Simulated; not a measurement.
# Rb: from the listed structure to its properties, part 2 of 3

The task, for Rb: relax cell and atoms and compute bands, density of states and charges.

DFT PBE, scalar-relativistic, plane waves, PAW. The steps go on from the part before.

## 4. Full relaxation

The input, input.yaml:

```yaml
crystal:
  lattice:
    - [5.3462876784, 0.0, 0.0]
    - [0.0, 4.7257486857, 0.0]
    - [0.0, 0.0, 14.9990268299]
  atoms:
    - { symbol: Rb, position: [0.2519040845, 0.25, 0.8829450108] }
    - { symbol: Rb, position: [0.2480959155, 0.75, 0.3829450108] }
    - { symbol: Rb, position: [0.7519040845, 0.25, 0.6170549892] }
    - { symbol: Rb, position: [0.7480959155, 0.75, 0.1170549892] }
basis:
  ecutwfc: 420
kpoints:
  mp_grid: { grid: [8, 10, 4] }
hamiltonian:
  xc: pbe
scf:
  occupations: { method: gaussian, width: 0.1 }
output:
  forces: true
  stress: true
  eigenvalues: true
relax:
  adjacent_minimum: "off"
  f_tol: 0.005
  max_steps: 80
  cell: { stress_tol: 0.05 }
```

Launch:

```console
$ dft run input.yaml --threads 1 --pin off --max-ram 2560MiB --backend cpu --events-out ev --progress --plain --runs-dir out
```

The program printed:

```text
Warning: RAYON_NUM_THREADS=1 ignored (pool sized by the plan → 1); use --threads N
Engine: dft, aarch64-unknown-linux-gnu
Pseudopotentials: kind: paw
Pseudopotential: Rb, paw, valence charge 9, recommended cutoff 420 eV (normal), Rb.paw
Functional definition: PBE
  parameter kappa = 0.804
  parameter beta = 0.06672455060314922
  exchange = pbe_x(kappa = kappa, mu = beta*pi^2/3)
  correlation = pbe_c(beta = beta)
Crystal: 4 atoms, lattice volume = 378.954 Å³
Basis set: ecut = 420 eV, 7373 PW (Γ), exchange–correlation on 72×64×216 points (8 copies of the dense FFT grid, shifted against one another)
Bands: 22, of which v1, the nominal top of the filled ones, is band 18 counted from 1 (17 counted from 0)
Symmetry: 8 space group operations
Space group: Pnma (ITA 62), of the structure as read, at distance tolerance 7.2e-5 Å
k-points: 90 of 320
Non-local potential: Rb, projectors of the file, l = 0: 3, l = 1: 2, l = 2: 2
PAW form: soft (Blöchl's): semilocal exchange-correlation on the pseudo side does not see the compensation charge
PAW one-centre angular grid: Rb, 110 points (default); XC on 64 Gauss nodes
Initial density: superposition of atomic densities (neutral atoms: chi_scale 0, normalization atom), corrected by the library's trained network
Initial wavefunctions: pseudopotential atomic-orbital guess
Functional: x = pbe(κ = 0.804, μ = 0.2195149727645171), c = pbe(β = 0.06672455060314922)
SCF iter   1: F=—  HF=-13069.262801 eV  |F-HF|=—  |Δ(HF+E_count)|=         —  Δρ=6.75e-4  dr2=1.31e-2  ethr=1.77e-3  ⟨swp⟩=7.9  Hψ=9418  notcnv=0
preconditioner: auto → Kerker (q_TF=auto, 1.843 Å⁻¹)  [metal: Δε(μ)=0.010 eV  Ē_g=1.611 eV  σ=0.100 eV  W_gap=0.06  n_scr=48 (ndim 8)  ℏωp=3.8 eV  f_vac=0.000  D(μ)=4.08/eV (n_scr^D=18)]
SCF iter   2: F=—  HF=-13069.262322 eV  |F-HF|=—  |Δ(HF+E_count)|=   4.78e-4  Δρ=5.08e-4  dr2=7.91e-3  ethr=3.63e-5  ⟨swp⟩=2.3  Hψ=3629  notcnv=0  defer=5
SCF iter   3: F=—  HF=-13069.261737 eV  |F-HF|=—  |Δ(HF+E_count)|=   5.85e-4  Δρ=2.80e-4  dr2=1.90e-3  ethr=2.20e-5  ⟨swp⟩=1.4  Hψ=2020  notcnv=0  defer=5
SCF iter   4: F=—  HF=-13069.261591 eV  |F-HF|=—  |Δ(HF+E_count)|=   1.46e-4  Δρ=1.67e-4  dr2=8.21e-5  ethr=5.28e-6  ⟨swp⟩=1.8  Hψ=2141  notcnv=0  defer=5
SCF iter   5: F=—  HF=-13069.261795 eV  |F-HF|=—  |Δ(HF+E_count)|=   2.04e-4  Δρ=3.21e-5  dr2=1.22e-5  ethr=2.28e-7  ⟨swp⟩=2.8  Hψ=3272  notcnv=0  defer=5
SCF iter   6: F=—  HF=-13069.261799 eV  |F-HF|=—  |Δ(HF+E_count)|=   3.96e-6  Δρ=1.57e-5  dr2=2.90e-6  ethr=3.40e-8  ⟨swp⟩=1.8  Hψ=2153  notcnv=0  defer=5
SCF iter   7: F=—  HF=-13069.261799 eV  |F-HF|=—  |Δ(HF+E_count)|=   3.89e-7  Δρ=1.10e-5  dr2=4.30e-7  ethr=8.05e-9  ⟨swp⟩=1.9  Hψ=2248  notcnv=0  defer=5
SCF iter   8: F=-13069.261800 eV  HF=-13069.261800 eV  |F-HF|=7.52e-9  |Δ(HF+E_count)|=   7.24e-8  Δρ=2.51e-6  dr2=2.35e-8  ethr=2.78e-10  ⟨swp⟩=8.1  Hψ=10451  notcnv=0
SCF 1 converged in 8 iterations: F = -13069.261800 eV  dr2 = 2.35e-8
relax step   1: F+E_penalty+E_count = -13069.26179954 eV  Δ(F+E_penalty+E_count) = +0.000e0 eV  max|allowed force component| = 1.180e-2 eV/Å  Δτ_max = 0.0000 Å  P = -0.004 GPa  Ω = 378.954 Å³  (8 SCF iters, dr2 threshold 1.00e-7 eV, accepted)
Crystal: 4 atoms, lattice volume = 378.847 Å³
Basis set: ecut = 420 eV, 7365 PW (Γ), exchange–correlation on 72×64×216 points (8 copies of the dense FFT grid, shifted against one another)
Initial density: handed on by an earlier stage of this run
Initial wavefunctions: those handed on with the density
iter 1 solved again at ethr=9.96e-7 eV; its pass at ethr=3.10e-3 eV (dr2=3.59e-4 eV) is discarded
SCF iter   1: F=—  HF=-13069.263717 eV  |F-HF|=—  |Δ(HF+E_count)|=         —  Δρ=1.24e-5  dr2=1.50e-6  ethr=9.96e-7  ⟨swp⟩=3.0  Hψ=12260  notcnv=0
preconditioner: auto → Kerker (q_TF=auto, 1.843 Å⁻¹)  [metal: Δε(μ)=0.009 eV  Ē_g=1.613 eV  σ=0.100 eV  W_gap=0.05  n_scr=48 (ndim 8)  ℏωp=3.8 eV  f_vac=0.000  D(μ)=4.10/eV (n_scr^D=18)]
SCF iter   2: F=—  HF=-13069.263894 eV  |F-HF|=—  |Δ(HF+E_count)|=   1.77e-4  Δρ=9.05e-6  dr2=8.90e-7  ethr=4.18e-9  ⟨swp⟩=2.1  Hψ=3537  notcnv=0
SCF iter   3: F=-13069.263895 eV  HF=-13069.263895 eV  |F-HF|=5.80e-8  |Δ(HF+E_count)|=   6.71e-7  Δρ=3.88e-6  dr2=3.69e-8  ethr=1.93e-10  ⟨swp⟩=4.6  Hψ=9763  notcnv=0
SCF 2 converged in 3 iterations: F = -13069.263895 eV  dr2 = 3.69e-8
relax step   2: F+E_penalty+E_count = -13069.26389507 eV  Δ(F+E_penalty+E_count) = -2.096e-3 eV  max|allowed force component| = 1.027e-2 eV/Å  Δτ_max = 0.0021 Å  P = -0.005 GPa  Ω = 378.847 Å³  energy of the carried Pulay correction = +7.110e-8 eV  (3 SCF iters, dr2 threshold 6.94e-8 eV, accepted)
Crystal: 4 atoms, lattice volume = 377.969 Å³
Basis set: ecut = 420 eV, 7397 PW (Γ), exchange–correlation on 72×64×216 points (8 copies of the dense FFT grid, shifted against one another)
iter 1 solved again at ethr=8.27e-7 eV; its pass at ethr=3.10e-3 eV (dr2=2.98e-4 eV) is discarded
SCF iter   1: F=—  HF=-13069.282658 eV  |F-HF|=—  |Δ(HF+E_count)|=         —  Δρ=1.51e-4  dr2=2.49e-4  ethr=8.27e-7  ⟨swp⟩=3.9  Hψ=16106  notcnv=0
preconditioner: auto → Kerker (q_TF=auto, 1.844 Å⁻¹)  [metal: Δε(μ)=0.017 eV  Ē_g=1.614 eV  σ=0.100 eV  W_gap=0.09  n_scr=40 (ndim 8)  ℏωp=3.8 eV  f_vac=0.000  D(μ)=3.98/eV (n_scr^D=18)]
SCF iter   2: F=—  HF=-13069.282781 eV  |F-HF|=—  |Δ(HF+E_count)|=   1.23e-4  Δρ=1.14e-4  dr2=1.56e-4  ethr=6.91e-7  ⟨swp⟩=1.0  Hψ=1980  notcnv=0
SCF iter   3: F=—  HF=-13069.282871 eV  |F-HF|=—  |Δ(HF+E_count)|=   9.05e-5  Δρ=5.12e-5  dr2=3.48e-5  ethr=4.33e-7  ⟨swp⟩=1.8  Hψ=2169  notcnv=0
SCF iter   4: F=—  HF=-13069.283063 eV  |F-HF|=—  |Δ(HF+E_count)|=   1.92e-4  Δρ=7.20e-6  dr2=4.57e-7  ethr=9.68e-8  ⟨swp⟩=2.4  Hψ=2849  notcnv=0
SCF iter   5: F=—  HF=-13069.283064 eV  |F-HF|=—  |Δ(HF+E_count)|=   4.28e-7  Δρ=2.85e-6  dr2=9.64e-8  ethr=1.80e-10  ⟨swp⟩=7.4  Hψ=9643  notcnv=0
SCF iter   6: F=-13069.283064 eV  HF=-13069.283064 eV  |F-HF|=3.69e-9  |Δ(HF+E_count)|=   8.34e-8  Δρ=9.38e-7  dr2=9.08e-9  ethr=1.80e-10  ⟨swp⟩=4.4  Hψ=6484  notcnv=0
SCF 3 converged in 6 iterations: F = -13069.283064 eV  dr2 = 9.08e-9
relax step   3: F+E_penalty+E_count = -13069.28306378 eV  Δ(F+E_penalty+E_count) = -1.917e-2 eV  max|allowed force component| = 8.681e-3 eV/Å  Δτ_max = 0.0070 Å  P = -0.006 GPa  Ω = 377.969 Å³  energy of the carried Pulay correction = +6.594e-7 eV  (6 SCF iters, dr2 threshold 6.46e-8 eV, accepted)
Crystal: 4 atoms, lattice volume = 374.976 Å³
Basis set: ecut = 420 eV, 7277 PW (Γ), exchange–correlation on 72×64×216 points (8 copies of the dense FFT grid, shifted against one another)
iter 1 solved again at ethr=1.01e-6 eV; its pass at ethr=3.10e-3 eV (dr2=3.62e-4 eV) is discarded
SCF iter   1: F=—  HF=-13069.286667 eV  |F-HF|=—  |Δ(HF+E_count)|=         —  Δρ=1.71e-4  dr2=3.05e-4  ethr=1.01e-6  ⟨swp⟩=3.6  Hψ=15782  notcnv=0
preconditioner: auto → Kerker (q_TF=auto, 1.846 Å⁻¹)  [metal: Δε(μ)=0.020 eV  Ē_g=1.615 eV  σ=0.100 eV  W_gap=0.11  n_scr=40 (ndim 8)  ℏωp=3.8 eV  f_vac=0.000  D(μ)=3.51/eV (n_scr^D=8)]
SCF iter   2: F=—  HF=-13069.286808 eV  |F-HF|=—  |Δ(HF+E_count)|=   1.41e-4  Δρ=1.25e-4  dr2=1.91e-4  ethr=8.47e-7  ⟨swp⟩=1.0  Hψ=1980  notcnv=0
SCF iter   3: F=—  HF=-13069.286914 eV  |F-HF|=—  |Δ(HF+E_count)|=   1.06e-4  Δρ=5.37e-5  dr2=4.23e-5  ethr=5.29e-7  ⟨swp⟩=1.8  Hψ=2166  notcnv=0
SCF iter   4: F=—  HF=-13069.286920 eV  |F-HF|=—  |Δ(HF+E_count)|=   6.18e-6  Δρ=8.52e-6  dr2=4.96e-7  ethr=1.18e-7  ⟨swp⟩=2.7  Hψ=3245  notcnv=0
SCF iter   5: F=—  HF=-13069.287094 eV  |F-HF|=—  |Δ(HF+E_count)|=   1.74e-4  Δρ=3.08e-6  dr2=9.82e-8  ethr=1.38e-9  ⟨swp⟩=2.2  Hψ=3639  notcnv=0
SCF iter   6: F=-13069.287095 eV  HF=-13069.287095 eV  |F-HF|=3.59e-9  |Δ(HF+E_count)|=   8.80e-8  Δρ=1.03e-6  dr2=1.30e-8  ethr=4.90e-11  ⟨swp⟩=4.0  Hψ=8362  notcnv=0
SCF 4 converged in 6 iterations: F = -13069.287095 eV  dr2 = 1.30e-8
relax step   4: F+E_penalty+E_count = -13069.28709453 eV  Δ(F+E_penalty+E_count) = -4.031e-3 eV  max|allowed force component| = 8.522e-4 eV/Å  Δτ_max = 0.0142 Å  P = +0.013 GPa  Ω = 374.976 Å³  energy of the carried Pulay correction = +2.674e-6 eV  (6 SCF iters, dr2 threshold 1.76e-8 eV, accepted)
Crystal: 4 atoms, lattice volume = 376.725 Å³
Basis set: ecut = 420 eV, 7341 PW (Γ), exchange–correlation on 72×64×216 points (8 copies of the dense FFT grid, shifted against one another)
iter 1 solved again at ethr=7.09e-8 eV; its pass at ethr=3.10e-3 eV (dr2=2.55e-5 eV) is discarded
SCF iter   1: F=—  HF=-13069.288410 eV  |F-HF|=—  |Δ(HF+E_count)|=         —  Δρ=4.15e-5  dr2=1.63e-5  ethr=7.09e-8  ⟨swp⟩=4.0  Hψ=14704  notcnv=0
preconditioner: auto → Kerker (q_TF=auto, 1.845 Å⁻¹)  [metal: Δε(μ)=0.007 eV  Ē_g=1.614 eV  σ=0.100 eV  W_gap=0.04  n_scr=40 (ndim 8)  ℏωp=3.8 eV  f_vac=0.000  D(μ)=3.71/eV (n_scr^D=10)]
SCF iter   2: F=—  HF=-13069.288411 eV  |F-HF|=—  |Δ(HF+E_count)|=   1.06e-6  Δρ=2.75e-5  dr2=8.84e-6  ethr=4.53e-8  ⟨swp⟩=1.0  Hψ=1980  notcnv=0
SCF iter   3: F=—  HF=-13069.288586 eV  |F-HF|=—  |Δ(HF+E_count)|=   1.75e-4  Δρ=7.36e-6  dr2=5.74e-7  ethr=2.46e-8  ⟨swp⟩=2.5  Hψ=3035  notcnv=0
SCF iter   4: F=—  HF=-13069.288587 eV  |F-HF|=—  |Δ(HF+E_count)|=   4.26e-7  Δρ=2.75e-6  dr2=6.18e-8  ethr=1.59e-9  ⟨swp⟩=1.9  Hψ=2362  notcnv=0
SCF iter   5: F=-13069.288587 eV  HF=-13069.288587 eV  |F-HF|=2.11e-9  |Δ(HF+E_count)|=   4.62e-8  Δρ=7.51e-7  dr2=6.98e-9  ethr=3.25e-11  ⟨swp⟩=5.8  Hψ=8204  notcnv=0
SCF 5 converged in 5 iterations: F = -13069.288587 eV  dr2 = 6.98e-9
relax step   5: F+E_penalty+E_count = -13069.28858678 eV  Δ(F+E_penalty+E_count) = -1.492e-3 eV  max|allowed force component| = 1.365e-3 eV/Å  Δτ_max = 0.0014 Å  P = -0.003 GPa  Ω = 376.725 Å³  energy of the carried Pulay correction = +1.495e-6 eV  (5 SCF iters, dr2 threshold 1.17e-8 eV, accepted)
Crystal: 4 atoms, lattice volume = 376.886 Å³
Basis set: ecut = 420 eV, 7343 PW (Γ), exchange–correlation on 72×64×216 points (8 copies of the dense FFT grid, shifted against one another)
iter 1 solved again at ethr=1.56e-6 eV; its pass at ethr=3.10e-3 eV (dr2=5.61e-4 eV) is discarded
SCF iter   1: F=—  HF=-13069.288595 eV  |F-HF|=—  |Δ(HF+E_count)|=         —  Δρ=1.63e-5  dr2=3.39e-6  ethr=1.56e-6  ⟨swp⟩=3.0  Hψ=12125  notcnv=0
preconditioner: auto → Kerker (q_TF=auto, 1.845 Å⁻¹)  [metal: Δε(μ)=0.018 eV  Ē_g=1.614 eV  σ=0.100 eV  W_gap=0.10  n_scr=40 (ndim 8)  ℏωp=3.8 eV  f_vac=0.000  D(μ)=3.76/eV (n_scr^D=14)]
SCF iter   2: F=—  HF=-13069.288762 eV  |F-HF|=—  |Δ(HF+E_count)|=   1.67e-4  Δρ=1.24e-5  dr2=2.18e-6  ethr=9.42e-9  ⟨swp⟩=2.1  Hψ=3413  notcnv=0
SCF iter   3: F=—  HF=-13069.288763 eV  |F-HF|=—  |Δ(HF+E_count)|=   7.92e-7  Δρ=7.69e-6  dr2=1.60e-7  ethr=6.04e-9  ⟨swp⟩=2.0  Hψ=2383  notcnv=0
SCF iter   4: F=—  HF=-13069.288763 eV  |F-HF|=—  |Δ(HF+E_count)|=   7.03e-8  Δρ=4.23e-6  dr2=3.74e-8  ethr=4.44e-10  ⟨swp⟩=1.7  Hψ=2109  notcnv=0
SCF iter   5: F=—  HF=-13069.288763 eV  |F-HF|=—  |Δ(HF+E_count)|=   5.84e-8  Δρ=6.69e-7  dr2=2.56e-9  ethr=1.04e-10  ⟨swp⟩=2.8  Hψ=3673  notcnv=0
SCF iter   6: F=—  HF=-13069.288763 eV  |F-HF|=—  |Δ(HF+E_count)|=   1.29e-9  Δρ=1.72e-7  dr2=3.63e-10  ethr=7.11e-12  ⟨swp⟩=2.8  Hψ=3671  notcnv=0
SCF iter   7: F=—  HF=-13069.288763 eV  |F-HF|=—  |Δ(HF+E_count)|=  4.73e-11  Δρ=1.53e-7  dr2=9.48e-11  ethr=1.01e-12  ⟨swp⟩=1.8  Hψ=2162  notcnv=0
SCF iter   8: F=-13069.288763 eV  HF=-13069.288763 eV  |F-HF|=7.28e-12  |Δ(HF+E_count)|=  1.82e-11  Δρ=1.00e-7  dr2=1.78e-11  ethr=1.00e-12  ⟨swp⟩=4.2  Hψ=6938  notcnv=0
SCF 6 converged in 8 iterations: F = -13069.288763 eV  dr2 = 1.78e-11
relax step   6: F+E_penalty+E_count = -13069.28876310 eV  Δ(F+E_penalty+E_count) = -1.763e-4 eV  max|allowed force component| = 1.768e-4 eV/Å  Δτ_max = 0.0024 Å  P = -0.005 GPa  Ω = 376.886 Å³  energy of the carried Pulay correction = +1.386e-6 eV  (8 SCF iters, accepted)
Initial wavefunctions: pseudopotential atomic-orbital guess (no wavefunctions were taken with the density)
iter 1 solved again at ethr=4.09e-7 eV; its pass at ethr=3.10e-3 eV (dr2=1.47e-4 eV) is discarded
SCF iter   1: F=—  HF=-13069.288597 eV  |F-HF|=—  |Δ(HF+E_count)|=         —  Δρ=8.70e-6  dr2=2.86e-8  ethr=4.09e-7  ⟨swp⟩=4.0  Hψ=15661  notcnv=0
eigensolver tolerance schedule: the retry pair's looser diagonalisation over-reported the residual by 5159.25 of it (diagonalisation noise at 2.14 of the residual, at the tolerance the schedule requests for it); recorded, not acted on — ethr = c·dr2/N_el stays at c = 1.0e-1
SCF iter   2: F=—  HF=-13069.288776 eV  |F-HF|=—  |Δ(HF+E_count)|=   1.79e-4  Δρ=4.34e-6  dr2=6.14e-9  ethr=7.93e-11  ⟨swp⟩=3.4  Hψ=5140  notcnv=0
SCF iter   3: F=—  HF=-13069.288776 eV  |F-HF|=—  |Δ(HF+E_count)|=   6.90e-8  Δρ=5.08e-7  dr2=1.64e-10  ethr=1.71e-11  ⟨swp⟩=2.1  Hψ=3502  notcnv=0
SCF iter   4: F=-13069.288776 eV  HF=-13069.288776 eV  |F-HF|=1.82e-11  |Δ(HF+E_count)|=  5.38e-10  Δρ=1.20e-7  dr2=3.60e-11  ethr=1.00e-12  ⟨swp⟩=6.2  Hψ=8969  notcnv=0
SCF 7 converged in 4 iterations: F = -13069.288776 eV  dr2 = 3.60e-11
relax step   7: F+E_penalty+E_count = -13069.28877577 eV  Δ(F+E_penalty+E_count) = -1.267e-5 eV  max|allowed force component| = 1.796e-4 eV/Å  Δτ_max = 0.0000 Å  P = -0.005 GPa  Ω = 376.886 Å³  stress off target by 8.63e-3 GPa  SCF on the basis re-selected at this cell (its energy is not comparable with the rows above)  (4 SCF iters)
basis re-selected at this cell: Δ(F+E_penalty+E_count) = -1.267e-5 eV, ΔP = +0.000 GPa vs the last step (what re-selecting the basis moved, of the pressure what is left beyond the Pulay correction that the steps carried, after the strain that the cell walked since its last selection, with what the two solves' SCF thresholds leave and, on support functions, any second-order correction that the steps lacked; it is no measure of the basis error at this ecutwfc). This SCF's stress stands 8.63e-3 GPa from its target on what of the cell is left free (relax.cell.stress_tol is 5.00e-2 GPa) and its largest allowed force component is 1.80e-4 eV/Å (relax.f_tol is 5.00e-3 eV/Å): within both
SCF converged after 4 iterations
Free energy (F): -13069.288776 eV
Harris-Foulkes:  -13069.288776 eV  (|F-HF|=1.82e-11)
Internal energy: -13069.269986 eV  (E = F + TS)
E sigma→0 (E₀):  -13069.279381 eV
Entropy (-TS):   -0.018789 eV (-4.697 meV/atom)
Fermi energy:    1.808469 eV
--- Per-component energies (eV) ---
  E_band       = -482.232825
  E_kinetic    = 762.726712
  E_local      = -2883.131402  (includes V_loc(G=0)·N_el)
  E_nonlocal   = 694.384248
  E_hartree    = 816.038459
  E_xc         = -516.838963
  E_vxc        = -540.393369  (∫ρ·V_xc dr)
  E_paw        = -10472.085283  (= ΣΔE_a)
  E_vpaw       = -147.895728  (= ΣTr[D̂ρ^β])
  E_aug_tail   = -0.000004  (compensation charges beyond the density's cutoff)
  E_ewald      = -1470.363755
  E_smearing   = -0.018789  (= −TS)
  E_closure    = -0.000000  (closes the sum)
  Σ components = -13069.288776   (vs F -13069.288776, Δ=0.00e0)
--- Forces (eV/Å), atoms counted from 1 ---
  atom   1  Rb    -0.00005597     0.00000000     0.00017962
  atom   2  Rb     0.00005597     0.00000000     0.00017962
  atom   3  Rb    -0.00005597     0.00000000    -0.00017962
  atom   4  Rb     0.00005597     0.00000000    -0.00017962
  max |Σ_I F_I| component: 2.71e-20 eV/Å
--- Stress (GPa, compression-positive) ---
       -0.001744       0.000000       0.000000
        0.000000      -0.004276       0.000000
        0.000000       0.000000      -0.008633
  P = ⅓ Tr σ = -0.0049 GPa (-0.049 kbar)
--- Band table (eV; the first three rows and the last of 90) ---
  k-point 0: bands = ["-27.1456", "-27.1436", "-27.1436", "-27.1415", "-11.2800", "-11.2369", "-11.2304", "-11.2107", "-11.2020", "-11.1985", "-11.1974", "-11.1963", "-11.1897", "-11.1861", "-11.1851", "-11.1841", "-0.1214", "0.5150", "0.6626", "2.1094", "2.6169", "3.9083"]
  k-point 1: bands = ["-27.1455", "-27.1444", "-27.1428", "-27.1417", "-11.2765", "-11.2518", "-11.2153", "-11.2098", "-11.2029", "-11.2014", "-11.1976", "-11.1930", "-11.1897", "-11.1884", "-11.1860", "-11.1846", "-0.0755", "0.2796", "0.9646", "1.8151", "2.9103", "3.7508"]
  k-point 2: bands = ["-27.1450", "-27.1450", "-27.1421", "-27.1421", "-11.2666", "-11.2666", "-11.2070", "-11.2070", "-11.2001", "-11.2001", "-11.1998", "-11.1998", "-11.1888", "-11.1888", "-11.1863", "-11.1863", "0.0604", "0.0604", "1.3786", "1.3786", "3.3459", "3.3459"]
  k-point 89: bands = ["-27.1391", "-27.1391", "-27.1391", "-27.1391", "-11.2753", "-11.2753", "-11.2753", "-11.2753", "-11.2531", "-11.2531", "-11.2531", "-11.2531", "-11.2113", "-11.2113", "-11.2113", "-11.2113", "2.7541", "2.7541", "2.7541", "2.7541", "3.4694", "3.4694"]
--- Relaxed structure (6 steps of the walk, 6 accepted, 1 SCFs on fresh bases) ---
  F+E_penalty+E_count = -13069.28877577 eV   max|allowed force component| = 1.796e-4 eV/Å   (the final SCF, on the basis selected at the relaxed cell)
  cell:  # Å, volume = 376.8860 Å³
    - [4.917707427252966, 0.0, 0.0]
    - [0.0, 4.782600207910503, 0.0]
    - [0.0, 0.0, 16.024454920312284]
  atoms:
    - { symbol: Rb, position: [0.25008689432373526, 0.25, 0.8816012825683632] }
    - { symbol: Rb, position: [0.24991310567626474, 0.7500000000000001, 0.3816012825683635] }
    - { symbol: Rb, position: [0.7500868943237354, 0.25, 0.6183987174316368] }
    - { symbol: Rb, position: [0.7499131056762645, 0.7500000000000001, 0.11839871743163652] }
```

Wall time 4.2 min (1 thread of Arm Neoverse V1, shared host); peak memory 0.86 GiB.

Relaxation path:

```
step  E - E(step 1) (eV/cell)  largest force component (eV/Å)  pressure (GPa)  volume (Å³)
   1                   0.0000                          0.0118            0.00       378.95
   2                  -0.0021                          0.0103            0.00       378.85
   3                  -0.0213                          0.0087           -0.01       377.97
   4                  -0.0253                          0.0009            0.01       374.98
   5                  -0.0268                          0.0014            0.00       376.72
   6                  -0.0270                          0.0002            0.00       376.89
   7                  -0.0270                          0.0002            0.00       376.89
```

Step 1 is the start. Step 7 repeats the geometry before it on a plane-wave basis chosen anew for that cell, so its energy need not be comparable with the rows above.

|  | before | after | change |
| --- | --- | --- | --- |
| a (Å) | 5.346 | 4.918 | -8.0 % |
| b (Å) | 4.726 | 4.783 | +1.2 % |
| c (Å) | 14.999 | 16.024 | +6.8 % |
| volume (Å³/atom) | 94.74 | 94.22 | -0.5 % |
| shortest distance (Å) | 4.726 | 4.783 | +1.2 % |
| space group (0.01 Å) | Pnma | Cmcm | changed |

The run keeps the 8 symmetry operations of the start, so it could not have lowered the symmetry.

(Part 2 of 3 ends here.)
